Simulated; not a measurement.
Runs of the program on ZrB. Symmetry: Fm-3m, No. 225, cubic system. Conventional cell: a = 4.650 Å, b = 4.650 Å, c = 4.650 Å, α = 90.00°, β = 90.00°, γ = 90.00°. Zr (site symmetry m-3m) is surrounded by 6 B at 2.33 Å. B (site symmetry m-3m) is surrounded by 6 Zr at 2.33 Å.

```csv
level,U,hubbard projectors,double counting,gap on the mesh (eV),pressure (GPa),relaxed volume (Å³/atom)
LDA+U,Zr d U = 3 eV,ortho-atomic (the default),fll (the default),none,0.0,(b)
LDA+U,Zr d U = 2 eV,ortho-atomic (the default),fll (the default),none,0.0,(a)
LDA,-,-,-,none,0.0,14.08
LDA+U,Zr d U = 1 eV,ortho-atomic (the default),fll (the default),none,0.0,14.19
LDA+U,Zr d U = 8 eV,ortho-atomic (the default),fll (the default),none,0.0,15.48
```

Alike in all rows: task relaxation of cell and atoms; potentials or basis built-in PAW; no spin polarisation; cell relaxed; k mesh 10 × 10 × 10; cutoff (eV) 420; smearing fermi-dirac 0.05 eV.

**Question.** Fill in the values left out.

**Answer.** (a) 14.30; (b) 14.43.

Caveats: the plane-wave basis is chosen anew once the cell has moved, so the energies of steps on either side of that aren't comparable; the PAW data sets come from PBE, with cores solved anew for the run's functional, which leaves a small shift of forces and pressure; U without spin polarisation on a metal has little footing (some runs); the U is typed as a test and isn't derived for this compound (some runs); the electronic state changed during the relaxation (some runs); the volume moved by over 15 % (some runs).

A k mesh can miss the band edges, and the runs leave out spin-orbit coupling on Zr.

A gap of «none» marks a metal or a gap under the smearing width.

Wall-clock times with 2 atoms in the input: LDA cell relaxation, 3.8 s; LDA+U cell relaxation (4 runs), 5 to 6.3 s each. They ran on 2 threads of Arm Neoverse V2. Launch command: `dft run input.yaml --threads 2 --pin off --max-ram 5632MiB --backend cpu --events-out ev --progress --plain --runs-dir out`. The times give a sense of scale, and aren't a controlled comparison. The hosts were shared, so the times are rough. The program was a development build.
